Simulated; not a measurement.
# NiO (Fm-3m): the volume at zero pressure, part 2 of 2

Where does the pressure of NiO (Fm-3m) vanish?

DFT PBE+U (U_eff = 6.2 eV on Ni 3d), scalar-relativistic, plane waves, PAW. Earlier steps stand in the parts before.

## (4) Next volume, run 3

The input, input.yaml:

```yaml
crystal:
  lattice:
    - [0.0, 2.1503693131, 2.1503693131]
    - [2.1503693131, 0.0, 2.1503693131]
    - [2.1503693131, 2.1503693131, 0.0]
  atoms:
    - { symbol: Ni, position: [0.0, 0.0, 0.0], spin: 1.89 }
    - { symbol: O, position: [0.5, 0.5, 0.5] }
basis:
  ecutwfc: 420
  ecutrho_ratio: 4
kpoints:
  mp_grid: { grid: [10, 10, 10] }
hamiltonian:
  xc: pbe
  hubbard:
    sites:
      - { species: Ni, l: d, u_eff: 6.2, starting_ns: start.occupation_matrices }
    ns_hold: { iters: 6 }
scf:
  occupations: { method: gaussian, width: 0.05 }
  lower_state_search: "off"
output:
  forces: true
  stress: true
  eigenvalues: true
  populations: true
  hubbard: { sites: [{ species: Ni, l: d }] }
magnetization:
  spin_polarized: true
```

The open shells start from the occupation matrices of the run at the neighbouring geometry (file start.occupation_matrices).

Started as:

```
dft run input.yaml --threads 4 --pin off --max-ram 10240MiB --backend cpu --events-out ev --progress --plain --runs-dir out
```

Log:

```text
Warning: RAYON_NUM_THREADS=4 ignored (pool sized by the plan → 4); use --threads N
Ni: projections on atomic orbitals take those of the free atom [Ne] 3s2 3p6 3d8 4s2, of charge +0.00 (hamiltonian.pseudopotentials.projection_atoms); the dataset's partial waves leave at most 1.6e-6 of an orbital's norm unspanned inside its sphere
O: projections on atomic orbitals take those of the free atom [He] 2s2 2p4, of charge +0.00 (hamiltonian.pseudopotentials.projection_atoms); the dataset's partial waves leave at most 1.9e-8 of an orbital's norm unspanned inside its sphere
hamiltonian.hubbard.sites[].starting_ns: atoms 0 take their starting occupation matrices from start.occupation_matrices, whose run converged (SHA-256 )
Engine: dft, aarch64-unknown-linux-gnu
Pseudopotentials: kind: paw
Pseudopotential: Ni, paw, valence charge 18, recommended cutoff 420 eV (normal), Ni.paw
Pseudopotential: O, paw, valence charge 6, recommended cutoff 420 eV (normal), O.paw
Functional definition: PBE
  parameter kappa = 0.804
  parameter beta = 0.06672455060314922
  exchange = pbe_x(kappa = kappa, mu = beta*pi^2/3)
  correlation = pbe_c(beta = beta)
Crystal: 2 atoms, lattice volume = 19.887 Å³
Basis set: ecut = 420 eV, 387 PW (Γ), exchange–correlation on 48×48×48 points (8 copies of the dense FFT grid, shifted against one another)
Bands: 17, of which v1, the nominal top of the filled ones, is band 12 counted from 1 (11 counted from 0)
Symmetry: 48 space group operations
Space group: Fm-3m (ITA 225), of the structure as read, at distance tolerance 2.7e-5 Å
Magnetic group: BNS 225.116 (UNI 1618), of the structure as read, at distance tolerance 2.7e-5 Å
k-points: 47 of 1000
Non-local potential: Ni, projectors of the file, l = 0: 3, l = 1: 2, l = 2: 3, l = 3: 1
Non-local potential: O, projectors of the file, l = 0: 2, l = 1: 2, l = 2: 1
PAW form: soft (Blöchl's): semilocal exchange-correlation on the pseudo side does not see the compensation charge
PAW one-centre angular grid: Ni, 590 points (default); XC on 64 Gauss nodes
PAW one-centre angular grid: O, 110 points (default); XC on 64 Gauss nodes
Initial density: superposition of atomic densities (chi_scale 0.1, normalization cell, long waves kept (reshape's long-wave potential 0.00 eV rms))
Starting moments: Σ|m| = 1.89 μB on 1 of 2 sites
Initial wavefunctions: pseudopotential atomic-orbital guess
Functional: x = pbe(κ = 0.804, μ = 0.2195149727645171), c = pbe(β = 0.06672455060314922)
SCF iter   1: F=—  HF=-6405.595495 eV  |F-HF|=—  |Δ(HF+E_count)|=         —  Δρ=2.50e-1 (↑9.05e-2 ↓2.50e-1)  dr2=1.66e1  dr2_m=1.35e0  M=1.192 μB ∫|m|=1.194 μB  β_m=0.30  ethr=3.10e-3  ⟨swp⟩=5.4  Hψ=7000  notcnv=0
preconditioner: auto → none  [metal: Δε(μ)=0.020 eV  Ē_g=16.189 eV  σ=0.050 eV  W_gap=0.22  n_scr=8 (ndim 8)  ℏωp=33.3 eV  f_vac=0.000  D(μ)=1.85/eV (n_scr^D=14)  sad-step TF]
SCF iter   2: F=—  HF=-6404.364067 eV  |F-HF|=—  |Δ(HF+E_count)|=    1.23e0  Δρ=9.81e-2 (↑4.59e-2 ↓9.81e-2)  dr2=6.73e-1  dr2_m=5.78e-1  M=2.000 μB ∫|m|=2.004 μB  β_m=1.00  ethr=3.10e-3  ⟨swp⟩=3.0  Hψ=4261  notcnv=0  defer=60
SCF iter   3: F=—  HF=-6404.222935 eV  |F-HF|=—  |Δ(HF+E_count)|=   1.41e-1  Δρ=3.23e-2 (↑3.23e-2 ↓3.16e-2)  dr2=1.43e-1  dr2_m=2.16e-3  M=2.000 μB ∫|m|=2.008 μB  β_m=1.00  ethr=2.80e-3  ⟨swp⟩=3.2  Hψ=3912  notcnv=0  defer=62
SCF iter   4: F=—  HF=-6404.475533 eV  |F-HF|=—  |Δ(HF+E_count)|=   2.53e-1  Δρ=1.38e-2 (↑1.38e-2 ↓1.37e-2)  dr2=4.97e-2  dr2_m=6.99e-4  M=2.000 μB ∫|m|=2.008 μB  β_m=0.30  ethr=5.97e-4  ⟨swp⟩=2.4  Hψ=3193  notcnv=0  defer=62
Mixer restart at iter 4: flushing history
spin-set hold released at iteration 4 (site moments contracting): the magnetisation degrees of freedom join the quasi-Newton model from the next iteration; the mixer history was flushed
SCF iter   5: F=—  HF=-6404.592801 eV  |F-HF|=—  |Δ(HF+E_count)|=   1.17e-1  Δρ=9.77e-3 (↑8.66e-3 ↓9.77e-3)  dr2=1.40e-2  dr2_m=8.16e-4  M=2.000 μB ∫|m|=2.009 μB  β_m=0.47  ethr=2.07e-4  ⟨swp⟩=2.4  Hψ=2907  notcnv=0  defer=62
SCF iter   6: F=—  HF=-6404.684096 eV  |F-HF|=—  |Δ(HF+E_count)|=   9.13e-2  Δρ=5.56e-3 (↑5.56e-3 ↓4.62e-3)  dr2=5.49e-3  dr2_m=1.78e-4  M=2.000 μB ∫|m|=2.008 μB  β_m=0.63  ethr=5.83e-5  ⟨swp⟩=2.0  Hψ=3327  notcnv=0  defer=62
SCF iter   7: F=—  HF=-6404.721278 eV  |F-HF|=—  |Δ(HF+E_count)|=   3.72e-2  Δρ=1.33e-3 (↑3.19e-4 ↓1.33e-3)  dr2=2.99e-4  dr2_m=6.71e-5  M=2.000 μB ∫|m|=2.009 μB  β_m=0.63  ethr=2.29e-5  ⟨swp⟩=2.1  Hψ=3037  notcnv=0  defer=62
Mixer restart at iter 7: flushing history
SCF iter   8: F=—  HF=-6404.721753 eV  |F-HF|=—  |Δ(HF+E_count)|=         —  Δρ=9.26e-4 (↑2.55e-4 ↓9.26e-4)  dr2=1.54e-4  dr2_m=4.52e-5  M=2.000 μB ∫|m|=2.009 μB  β_m=0.63  ethr=1.25e-6  ⟨swp⟩=2.1  Hψ=2144  notcnv=0  defer=62
SCF iter   9: F=—  HF=-6404.721850 eV  |F-HF|=—  |Δ(HF+E_count)|=   9.71e-5  Δρ=6.97e-4 (↑6.97e-4 ↓4.64e-4)  dr2=2.05e-4  dr2_m=3.10e-6  M=2.000 μB ∫|m|=2.009 μB  β_m=0.54  ethr=6.41e-7  ⟨swp⟩=2.0  Hψ=2307  notcnv=0  defer=62
SCF iter  10: F=—  HF=-6404.721816 eV  |F-HF|=—  |Δ(HF+E_count)|=   3.37e-5  Δρ=5.83e-4 (↑5.50e-5 ↓5.83e-4)  dr2=6.30e-5  dr2_m=1.34e-5  M=2.000 μB ∫|m|=2.009 μB  β_m=0.54  ethr=6.41e-7  ⟨swp⟩=2.1  Hψ=2358  notcnv=0  defer=62
SCF iter  11: F=—  HF=-6404.721815 eV  |F-HF|=—  |Δ(HF+E_count)|=   1.98e-6  Δρ=2.40e-4 (↑1.43e-4 ↓2.40e-4)  dr2=1.46e-5  dr2_m=2.79e-6  M=2.000 μB ∫|m|=2.009 μB  β_m=0.46  ethr=2.62e-7  ⟨swp⟩=2.1  Hψ=2158  notcnv=0  defer=62
SCF iter  12: F=—  HF=-6404.721813 eV  |F-HF|=—  |Δ(HF+E_count)|=   1.29e-6  Δρ=7.23e-5 (↑3.32e-5 ↓7.23e-5)  dr2=6.01e-7  dr2_m=4.00e-7  M=2.000 μB ∫|m|=2.009 μB  β_m=0.73  ethr=6.08e-8  ⟨swp⟩=2.2  Hψ=2053  notcnv=0  defer=62
iter 13 met the thresholds in force, and the SCF goes on: an eigenvalue changes by 0.27 meV, over its tolerance of 0.07 meV (output.eigenvalues, Limitations)
SCF iter  13: F=-6404.721813 eV  HF=-6404.721813 eV  |F-HF|=2.05e-9  |Δ(HF+E_count)|=   1.71e-8  Δρ=1.01e-5 (↑4.00e-6 ↓1.01e-5)  dr2=6.61e-9  dr2_m=8.85e-9  M=2.000 μB ∫|m|=2.009 μB  β_m=0.86  ethr=4.17e-10  ⟨swp⟩=5.6  Hψ=6870  notcnv=0
SCF iter  14: F=-6404.721813 eV  HF=-6404.721813 eV  |F-HF|=7.00e-11  |Δ(HF+E_count)|=   2.98e-9  Δρ=1.39e-6 (↑1.02e-6 ↓1.39e-6)  dr2=5.98e-11  dr2_m=2.55e-10  M=2.000 μB ∫|m|=2.009 μB  ethr=2.75e-11  ⟨swp⟩=1.5  Hψ=4122  notcnv=0
SCF 1 converged in 14 iterations: F = -6404.721813 eV  dr2 = 5.98e-11
SCF converged after 14 iterations
an eigenvalue changed by more than its tolerance at an iteration that met the thresholds in force, so the SCF went on 1 time: the last check found none over its tolerance
Magnetization: 2.0000 μB (13.0000 up, 11.0000 down)
Absolute magnetization: 2.0075 μB (∫|ρ↑−ρ↓|, with the PAW one-centre terms)
Spin contamination: 0.0015 ħ² per cell (⟨S²⟩ above its minimum at these occupations)
Per-site moments (μB) at R_I (Å): [(1.7419817799266046, 0.88702734165375), (0.18864731601719664, 0.88702734165375)]
Free energy (F): -6404.721813 eV
Harris-Foulkes:  -6404.721813 eV  (|F-HF|=7.00e-11)
Internal energy: -6404.721813 eV  (E = F + TS)
E sigma→0 (E₀):  -6404.721813 eV
Fermi energy:    12.868473 eV
--- Per-component energies (eV) ---
  E_band       = -395.605579
  E_kinetic    = 447.070694
  E_local      = -4133.377859  (includes V_loc(G=0)·N_el)
  E_nonlocal   = 689.423334
  E_hartree    = 1692.755518
  E_xc         = -155.211131
  E_vxc        = -198.985862  (∫ρ·V_xc dr)
  E_hubbard    = 0.701603  (on-site DFT+U / exact-exchange correction)
  E_vhub       = -24.106668  (the Hubbard potential's part of the band-sum identity)
  E_paw        = -1788.866227  (= ΣΔE_a)
  E_vpaw       = -561.143485  (= ΣTr[D̂ρ^β])
  E_aug_tail   = 0.002899  (compensation charges beyond the density's cutoff)
  E_ewald      = -3157.220644
  E_smearing   = -0.000000  (= −TS)
  E_closure    = -0.000000  (closes the sum)
  Σ components = -6404.721813   (vs F -6404.721813, Δ=0.00e0)
--- Specified on-site occupations, and those of the state reported ---
  electrons in the specified blocks: 8.2468 specified, 8.2290 found
  site 0 (l=d) ↓: largest change of an orbital's occupation 0.0106; electrons 3.2555 specified, 3.2361 found; spectral distance 0.0150
  site 0 (l=d) ↑: largest change of an orbital's occupation 0.0003; electrons 4.9913 specified, 4.9929 found; spectral distance 0.0007
--- Forces (eV/Å), atoms counted from 1 ---
  atom   1  Ni    -0.00000000     0.00000000    -0.00000000
  atom   2  O      0.00000000    -0.00000000     0.00000000
  max |Σ_I F_I| component: 2.49e-29 eV/Å
--- Stress (GPa, compression-positive) ---
       -3.968522      -0.000000       0.000000
       -0.000000      -3.968522       0.000000
       -0.000000      -0.000000      -3.968522
  P = ⅓ Tr σ = -3.9685 GPa (-39.685 kbar)
--- Band table (eV; the first three rows and the last of 94) ---
  k-point 0 ↑: bands = ["-92.6027", "-52.9562", "-52.9562", "-52.9562", "-6.4419", "5.6381", "5.6381", "6.4329", "6.4329", "6.4329", "10.5773", "10.5773", "10.5773", "13.7774", "30.1385", "30.7424", "30.7424"]
  k-point 1 ↑: bands = ["-92.6025", "-52.9580", "-52.9565", "-52.9565", "-6.3402", "5.5382", "5.5382", "6.3425", "6.4631", "6.4631", "9.9468", "10.7275", "10.7275", "14.5484", "27.8368", "30.2680", "30.2680"]
  k-point 2 ↑: bands = ["-92.6022", "-52.9628", "-52.9572", "-52.9572", "-6.0608", "5.2779", "5.2779", "5.9857", "6.5729", "6.5729", "9.0477", "11.0953", "11.0953", "15.9387", "25.3462", "28.8412", "28.8412"]
  k-point 46 ↓: bands = ["-90.3465", "-50.7697", "-50.7661", "-50.7618", "-4.6196", "6.5412", "6.5903", "8.3072", "8.7339", "9.1636", "9.5244", "14.9256", "15.3743", "20.6570", "23.1809", "23.4387", "25.9732"]
Occupation matrices written to <dir>
--- Löwdin populations: 2 sites ---
  site symbol       q [e]    m [muB]
     0     Ni     16.7759     1.7516
     1      O      7.0974     0.2433
  spilling = 0.005279 (of n_electrons = 24.000000)
--- Occupation matrices: 1 shell (run DFT+U table (all-electron-ortho-atomic); ε = 2.60e-4) ---
  Ni0 d_3D: site group Oh (m-3m)
  Ni0 d_3D up     Tr n = 4.9929  λ = 0.998 0.998 0.999 0.999 0.999  [2× z2 0.50 (Eg 1.00) Eg(1.00) | 3× xz 0.33 (T2g 1.00) T2g(1.00)]
  Ni0 d_3D dn     Tr n = 3.2361  λ = 0.121 0.121 0.998 0.998 0.998  [2× z2 0.50 (Eg 1.00) Eg(1.00) | 3× xz 0.33 (T2g 1.00) T2g(1.00)]
  specified occupation → Ni0 d_3D up: matrix, ‖Δ‖_F = 0.0007, Tr Δ = -0.0016, displaced = 0.0008, d_λ = 0.0007; orbital distance = 0.0000
  specified occupation → Ni0 d_3D dn: matrix, ‖Δ‖_F = 0.0150, Tr Δ = +0.0194, displaced = 0.0115, d_λ = 0.0150; orbital distance = 0.0000
  Tr n, λ and their labels are of the run-group-symmetrised matrices; stabiliser: 48 of 96 elements of G0×{1,Θ} (closed), max defect 3.0e-15 at τ = 5.5e-5
```

It took 1.8 s on 4 threads of Arm Neoverse V1, shared host; peak memory 0.31 GiB.

In short: volume 9.943 Å³/atom, pressure -3.97 GPa, mesh gap 1.82 eV, moments in the atoms' spheres Ni 1.74; O 0.19 μB.

## (5) A new volume, run 4

Changes to input.yaml since step 4:

```diff
@@ -2,7 +2,7 @@
   lattice:
-    - [0.0, 2.1503693131, 2.1503693131]
-    - [2.1503693131, 0.0, 2.1503693131]
-    - [2.1503693131, 2.1503693131, 0.0]
+    - [0.0, 2.1337897282, 2.1337897282]
+    - [2.1337897282, 0.0, 2.1337897282]
+    - [2.1337897282, 2.1337897282, 0.0]
   atoms:
-    - { symbol: Ni, position: [0.0, 0.0, 0.0], spin: 1.89 }
+    - { symbol: Ni, position: [0.0, 0.0, 0.0], spin: 1.92 }
     - { symbol: O, position: [0.5, 0.5, 0.5] }
```

The open shells start from the occupation matrices of the run at the neighbouring geometry (file start.occupation_matrices).

Started as:

```
dft run input.yaml --threads 4 --pin off --max-ram 10240MiB --backend cpu --events-out ev --progress --plain --runs-dir out
```

Log:

```text
Warning: RAYON_NUM_THREADS=4 ignored (pool sized by the plan → 4); use --threads N
Ni: projections on atomic orbitals take those of the free atom [Ne] 3s2 3p6 3d8 4s2, of charge +0.00 (hamiltonian.pseudopotentials.projection_atoms); the dataset's partial waves leave at most 1.6e-6 of an orbital's norm unspanned inside its sphere
O: projections on atomic orbitals take those of the free atom [He] 2s2 2p4, of charge +0.00 (hamiltonian.pseudopotentials.projection_atoms); the dataset's partial waves leave at most 1.9e-8 of an orbital's norm unspanned inside its sphere
hamiltonian.hubbard.sites[].starting_ns: atoms 0 take their starting occupation matrices from start.occupation_matrices, whose run converged (SHA-256 )
[... 9 set-up lines as earlier in the session ...]
Crystal: 2 atoms, lattice volume = 19.431 Å³
Basis set: ecut = 420 eV, 339 PW (Γ), exchange–correlation on 48×48×48 points (8 copies of the dense FFT grid, shifted against one another)
Bands: 17, of which v1, the nominal top of the filled ones, is band 12 counted from 1 (11 counted from 0)
[... 2 set-up lines as earlier in the session ...]
Magnetic group: BNS 225.116 (UNI 1618), of the structure as read, at distance tolerance 2.7e-5 Å
k-points: 47 of 1000
[... 6 set-up lines as earlier in the session ...]
Starting moments: Σ|m| = 1.92 μB on 1 of 2 sites
[... 2 set-up lines as earlier in the session ...]
SCF iter   1: F=—  HF=-6405.468154 eV  |F-HF|=—  |Δ(HF+E_count)|=         —  Δρ=2.31e-1 (↑8.38e-2 ↓2.31e-1)  dr2=1.37e1  dr2_m=1.10e0  M=1.354 μB ∫|m|=1.355 μB  β_m=0.30  ethr=3.10e-3  ⟨swp⟩=5.5  Hψ=7021  notcnv=0
preconditioner: auto → none  [metal: Δε(μ)=0.020 eV  Ē_g=16.390 eV  σ=0.050 eV  W_gap=0.22  n_scr=8 (ndim 8)  ℏωp=33.7 eV  f_vac=0.000  D(μ)=2.88/eV (n_scr^D=58)  sad-step TF]
SCF iter   2: F=—  HF=-6404.347601 eV  |F-HF|=—  |Δ(HF+E_count)|=    1.12e0  Δρ=8.97e-2 (↑4.30e-2 ↓8.97e-2)  dr2=4.89e-1  dr2_m=4.77e-1  M=2.000 μB ∫|m|=2.004 μB  β_m=1.00  ethr=3.10e-3  ⟨swp⟩=3.0  Hψ=4246  notcnv=0  defer=60
SCF iter   3: F=—  HF=-6404.277774 eV  |F-HF|=—  |Δ(HF+E_count)|=   6.98e-2  Δρ=3.08e-2 (↑3.08e-2 ↓3.06e-2)  dr2=1.27e-1  dr2_m=1.86e-3  M=2.000 μB ∫|m|=2.009 μB  β_m=1.00  ethr=2.04e-3  ⟨swp⟩=2.8  Hψ=3921  notcnv=0  defer=62
SCF iter   4: F=—  HF=-6404.500787 eV  |F-HF|=—  |Δ(HF+E_count)|=   2.23e-1  Δρ=1.31e-2 (↑1.31e-2 ↓1.23e-2)  dr2=3.99e-2  dr2_m=2.67e-4  M=2.000 μB ∫|m|=2.009 μB  β_m=0.30  ethr=5.29e-4  ⟨swp⟩=2.3  Hψ=3082  notcnv=0  defer=62
Mixer restart at iter 4: flushing history
spin-set hold released at iteration 4 (site moments contracting): the magnetisation degrees of freedom join the quasi-Newton model from the next iteration; the mixer history was flushed
SCF iter   5: F=—  HF=-6404.609188 eV  |F-HF|=—  |Δ(HF+E_count)|=   1.08e-1  Δρ=9.49e-3 (↑8.08e-3 ↓9.49e-3)  dr2=1.09e-2  dr2_m=1.03e-3  M=2.000 μB ∫|m|=2.010 μB  β_m=0.49  ethr=1.66e-4  ⟨swp⟩=2.6  Hψ=2676  notcnv=0  defer=62
SCF iter   6: F=—  HF=-6404.701183 eV  |F-HF|=—  |Δ(HF+E_count)|=   9.20e-2  Δρ=5.68e-3 (↑5.68e-3 ↓4.64e-3)  dr2=8.66e-3  dr2_m=1.30e-4  M=2.000 μB ∫|m|=2.009 μB  β_m=0.59  ethr=4.55e-5  ⟨swp⟩=2.2  Hψ=3777  notcnv=0  defer=62
SCF iter   7: F=—  HF=-6404.727642 eV  |F-HF|=—  |Δ(HF+E_count)|=   2.65e-2  Δρ=1.44e-3 (↑5.07e-4 ↓1.44e-3)  dr2=3.94e-4  dr2_m=7.05e-5  M=2.000 μB ∫|m|=2.009 μB  β_m=0.59  ethr=3.61e-5  ⟨swp⟩=2.1  Hψ=3066  notcnv=0  defer=62
Mixer restart at iter 7: flushing history
SCF iter   8: F=—  HF=-6404.727613 eV  |F-HF|=—  |Δ(HF+E_count)|=         —  Δρ=3.74e-4 (↑3.74e-4 ↓3.33e-4)  dr2=4.62e-5  dr2_m=3.49e-6  M=2.000 μB ∫|m|=2.009 μB  β_m=0.59  ethr=1.64e-6  ⟨swp⟩=2.1  Hψ=2207  notcnv=0  defer=62
SCF iter   9: F=—  HF=-6404.727600 eV  |F-HF|=—  |Δ(HF+E_count)|=   1.34e-5  Δρ=2.28e-4 (↑2.28e-4 ↓1.96e-4)  dr2=2.18e-5  dr2_m=1.23e-7  M=2.000 μB ∫|m|=2.009 μB  β_m=0.51  ethr=1.92e-7  ⟨swp⟩=2.0  Hψ=2591  notcnv=0  defer=62
SCF iter  10: F=—  HF=-6404.727594 eV  |F-HF|=—  |Δ(HF+E_count)|=   5.92e-6  Δρ=4.99e-5 (↑2.06e-5 ↓4.99e-5)  dr2=3.01e-7  dr2_m=1.18e-7  M=2.000 μB ∫|m|=2.009 μB  β_m=0.64  ethr=9.09e-8  ⟨swp⟩=2.0  Hψ=2266  notcnv=0  defer=62
SCF iter  11: F=—  HF=-6404.727596 eV  |F-HF|=—  |Δ(HF+E_count)|=   1.92e-6  Δρ=8.69e-5 (↑4.66e-5 ↓8.69e-5)  dr2=2.57e-6  dr2_m=8.58e-8  M=2.000 μB ∫|m|=2.009 μB  β_m=0.64  ethr=4.17e-10  ⟨swp⟩=7.1  Hψ=7779  notcnv=0
SCF iter  12: F=-6404.727595 eV  HF=-6404.727595 eV  |F-HF|=1.85e-9  |Δ(HF+E_count)|=   5.23e-7  Δρ=1.64e-5 (↑4.87e-6 ↓1.64e-5)  dr2=2.56e-8  dr2_m=1.95e-8  M=2.000 μB ∫|m|=2.009 μB  ethr=4.17e-10  ⟨swp⟩=3.2  Hψ=6686  notcnv=0
SCF 1 converged in 12 iterations: F = -6404.727595 eV  dr2 = 2.56e-8
SCF converged after 12 iterations
Magnetization: 2.0000 μB (13.0000 up, 11.0000 down)
Absolute magnetization: 2.0076 μB (∫|ρ↑−ρ↓|, with the PAW one-centre terms)
Spin contamination: 0.0015 ħ² per cell (⟨S²⟩ above its minimum at these occupations)
Per-site moments (μB) at R_I (Å): [(1.7366739995002394, 0.8801882628825), (0.19248977106345455, 0.8801882628825)]
Free energy (F): -6404.727595 eV
Harris-Foulkes:  -6404.727595 eV  (|F-HF|=1.85e-9)
Internal energy: -6404.727595 eV  (E = F + TS)
E sigma→0 (E₀):  -6404.727595 eV
Fermi energy:    13.382434 eV
--- Per-component energies (eV) ---
  E_band       = -385.828082
  E_kinetic    = 447.887556
  E_local      = -4094.818301  (includes V_loc(G=0)·N_el)
  E_nonlocal   = 689.557562
  E_hartree    = 1678.076228
  E_xc         = -155.481075
  E_vxc        = -199.361801  (∫ρ·V_xc dr)
  E_hubbard    = 0.716013  (on-site DFT+U / exact-exchange correction)
  E_vhub       = -24.091128  (the Hubbard potential's part of the band-sum identity)
  E_paw        = -1788.916074  (= ΣΔE_a)
  E_vpaw       = -561.148999  (= ΣTr[D̂ρ^β])
  E_aug_tail   = 0.002802  (compensation charges beyond the density's cutoff)
  E_ewald      = -3181.752306
  E_smearing   = -0.000000  (= −TS)
  E_closure    = -0.000000  (closes the sum)
  Σ components = -6404.727595   (vs F -6404.727595, Δ=0.00e0)
--- Specified on-site occupations, and those of the state reported ---
  electrons in the specified blocks: 8.2290 specified, 8.2333 found
  site 0 (l=d) ↓: largest change of an orbital's occupation 0.0026; electrons 3.2361 specified, 3.2408 found; spectral distance 0.0036
  site 0 (l=d) ↑: largest change of an orbital's occupation 0.0001; electrons 4.9929 specified, 4.9925 found; spectral distance 0.0002
--- Forces (eV/Å), atoms counted from 1 ---
  atom   1  Ni    -0.00000000    -0.00000000    -0.00000000
  atom   2  O      0.00000000    -0.00000000    -0.00000000
  max |Σ_I F_I| component: 2.49e-29 eV/Å
--- Stress (GPa, compression-positive) ---
        0.016601      -0.000000       0.000000
       -0.000000       0.016601      -0.000000
        0.000000       0.000000       0.016601
  P = ⅓ Tr σ = 0.0166 GPa (0.166 kbar)
--- Band table (eV; the first three rows and the last of 94) ---
  k-point 0 ↑: bands = ["-92.1444", "-52.4989", "-52.4989", "-52.4989", "-6.1966", "6.0829", "6.0829", "6.8611", "6.8611", "6.8611", "10.9404", "10.9404", "10.9404", "14.3499", "30.6694", "31.3617", "31.3617"]
  k-point 1 ↑: bands = ["-92.1443", "-52.5010", "-52.4992", "-52.4992", "-6.0904", "5.9737", "5.9737", "6.7621", "6.8926", "6.8926", "10.3196", "11.1023", "11.1023", "15.1145", "28.4100", "30.9166", "30.9166"]
  k-point 2 ↑: bands = ["-92.1439", "-52.5064", "-52.5000", "-52.5000", "-5.7983", "5.6911", "5.6911", "6.3716", "7.0092", "7.0092", "9.4363", "11.4975", "11.4975", "16.5099", "25.9245", "29.5006", "29.5006"]
  k-point 46 ↓: bands = ["-89.8899", "-50.3165", "-50.3125", "-50.3077", "-4.2973", "6.8897", "6.9145", "8.7754", "9.0460", "9.5799", "9.9117", "15.3861", "15.8421", "21.2931", "23.7664", "24.0106", "26.6464"]
Occupation matrices written to <dir>
--- Löwdin populations: 2 sites ---
  site symbol       q [e]    m [muB]
     0     Ni     16.7775     1.7453
     1      O      7.0971     0.2495
  spilling = 0.005227 (of n_electrons = 24.000000)
--- Occupation matrices: 1 shell (run DFT+U table (all-electron-ortho-atomic); ε = 8.84e-3) ---
  Ni0 d_3D: site group Oh (m-3m)
  Ni0 d_3D up     Tr n = 4.9925  λ = 0.998 0.998 0.999 0.999 0.999  [5× z2 0.20 (T2g 0.60) T2g(0.60)]
  Ni0 d_3D dn     Tr n = 3.2408  λ = 0.124 0.124 0.998 0.998 0.998  [2× z2 0.50 (Eg 1.00) Eg(1.00) | 3× xz 0.33 (T2g 1.00) T2g(1.00)]
  specified occupation → Ni0 d_3D up: matrix, ‖Δ‖_F = 0.0002, Tr Δ = +0.0004, displaced = 0.0002, d_λ = 0.0002; orbital distance = 0.0000
  specified occupation → Ni0 d_3D dn: matrix, ‖Δ‖_F = 0.0036, Tr Δ = -0.0047, displaced = 0.0028, d_λ = 0.0036; orbital distance = 0.0000
  Tr n, λ and their labels are of the run-group-symmetrised matrices; stabiliser: 48 of 96 elements of G0×{1,Θ} (closed), max defect 2.9e-15 at τ = 1.9e-3
```

Run time: 1.6 s. Hardware: 4 threads of Arm Neoverse V1, shared host; peak memory 0.31 GiB.

Read off: volume 9.715 Å³/atom, pressure 0.02 GPa, gap on the mesh 1.94 eV, moments in the atoms' spheres Ni 1.74; O 0.19 μB.

## (6) The runs together

```
run  functional  volume (Å³/atom)  pressure (GPa)  energy from the first of its functional (meV/atom)    k mesh
  1         PBE             9.076           14.34                                                 0.0     6×6×6
  2         PBE             9.076           14.34                                                -0.3  10×10×10
  3         PBE             9.943           -3.97                                               -24.3  10×10×10
  4         PBE             9.715            0.02                                               -27.2  10×10×10
```

## (7) Summary of results

What follows sums up all 2 parts. Changes of volume or cell count from the first structure of part 1.

```
              quantity                                                                      value
                volume                                                              9.715 Å³/atom
              pressure                                                                   0.02 GPa
     conventional cell  a = 4.268 Å, b = 4.268 Å, c = 4.268 Å, α = 90.00°, β = 90.00°, γ = 90.00°
       gap on the mesh                                                                    1.94 eV
moments in the spheres                                                         Ni 1.74; O 0.19 μB
```

In words: The volume went from 9.08 to 9.72 Å³/atom (+7.0 %), where 0.02 GPa is left. Only the order of the starting moments is followed; others weren't tried in this session. Open d and f shells can converge to several self-consistent states; these numbers belong to the ones reached here.
